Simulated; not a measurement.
Geometry optimisation, DFT PBE-D3(BJ), scalar-relativistic, plane waves, PAW.

input.yaml

```yaml
crystal:
  lattice:
    - [0.0, 4.114, 4.114]
    - [4.114, 0.0, 4.114]
    - [4.114, 4.114, 0.0]
  atoms:
    - { symbol: Mg, position: [0.0, 0.0, 0.0] }
    - { symbol: O, position: [0.25, 0.25, 0.25] }
    - { symbol: Mg, position: [0.0, 0.0, 0.5] }
    - { symbol: O, position: [0.25, 0.25, 0.75] }
    - { symbol: Mg, position: [0.0, 0.5, 0.0] }
    - { symbol: O, position: [0.25, 0.75, 0.25] }
    - { symbol: Mg, position: [0.0, 0.5, 0.5] }
    - { symbol: O, position: [0.25, 0.75, 0.75] }
    - { symbol: Mg, position: [0.5, 0.0, 0.0] }
    - { symbol: O, position: [0.75, 0.25, 0.25] }
    - { symbol: Mg, position: [0.5, 0.0, 0.5] }
    - { symbol: O, position: [0.75, 0.25, 0.75] }
    - { symbol: Mg, position: [0.5, 0.5, 0.0] }
    - { symbol: O, position: [0.75, 0.75, 0.25] }
    - { symbol: Mg, position: [0.5, 0.5, 0.5] }
    - { symbol: O, position: [0.75, 0.75, 0.75] }
    - { symbol: Fe, position: [0.1374366, 0.1359048, 0.1159755], spin: 2.5 }
magnetization:
  spin_polarized: true
basis:
  ecutwfc: 420.0
kpoints:
  mp_grid: { grid: [2, 2, 2] }
hamiltonian:
  xc: pbe
  dispersion: d3bj
  pseudopotentials: { kind: paw, paw: { folder: soft_1 } }
scf:
  occupations: { method: gaussian, width: 0.05 }
  lower_state_search: "off"
relax:
  f_tol: 0.03
  max_steps: 60
  adjacent_minimum: "off"
```

Command:

```bash
$ dft run input.yaml --threads 2 --pin off --max-ram 5120MiB --backend cpu --events-out ev --progress --plain --runs-dir out
```

Q: Where does it end, and by what steps?

A: The forces met the threshold. No Hubbard correction was used and the magnetic state wasn't searched. Limits of this set-up: coarse k mesh. After 13 steps the energy has fallen by 7.488 eV; Fe17 moved furthest, 0.90 Å. Parted: O2–Mg3, O2–Mg5, O2–Mg9.

| step | energy less start (eV) | largest force component (eV/Å) | accepted |
| --- | --- | --- | --- |
| 0 | 0.0000 | 7.291 | yes |
| 1 | -4.4425 | 3.835 | yes |
| 2 | -6.5586 | 0.464 | yes |
| 3 | -6.6017 | 0.758 | yes |
| 4 | -6.7311 | 2.475 | yes |
| 5 | -6.8824 | 1.751 | yes |
| 6 | -7.2265 | 0.392 | yes |
| 7 | -7.3052 | 0.596 | yes |
| 8 | -7.3659 | 0.915 | yes |
| 9 | -7.4342 | 0.555 | yes |
| 10 | -7.4434 | 0.615 | yes |
| 11 | -7.4734 | 0.271 | yes |
| 12 | -7.4877 | 0.050 | yes |
| 13 | -7.4879 | 0.007 | yes |

```xyz
17
Lattice="0.0000 4.1140 4.1140 4.1140 0.0000 4.1140 4.1140 4.1140 0.0000" Properties=species:S:1:pos:R:3
Mg -0.023 -0.022 -0.018
O 2.566 2.566 2.571
Mg 2.063 2.064 -0.306
O 4.185 4.185 1.975
Mg 2.064 -0.311 2.069
O 4.185 1.970 4.190
Mg 4.088 1.910 1.915
O 6.134 4.038 4.043
Mg -0.311 2.064 2.069
O 1.970 4.185 4.190
Mg 1.910 4.089 1.915
O 4.038 6.134 4.043
Mg 1.910 1.910 4.094
O 4.038 4.038 6.139
Mg 3.967 3.967 3.972
O 6.035 6.035 6.040
Fe 1.586 1.587 1.592
```

Whether the end is a true minimum wasn't checked by a vibrational analysis.

Run time: 79 s on 2 threads of Arm Neoverse V1 (shared host), peak memory 0.54 GiB.
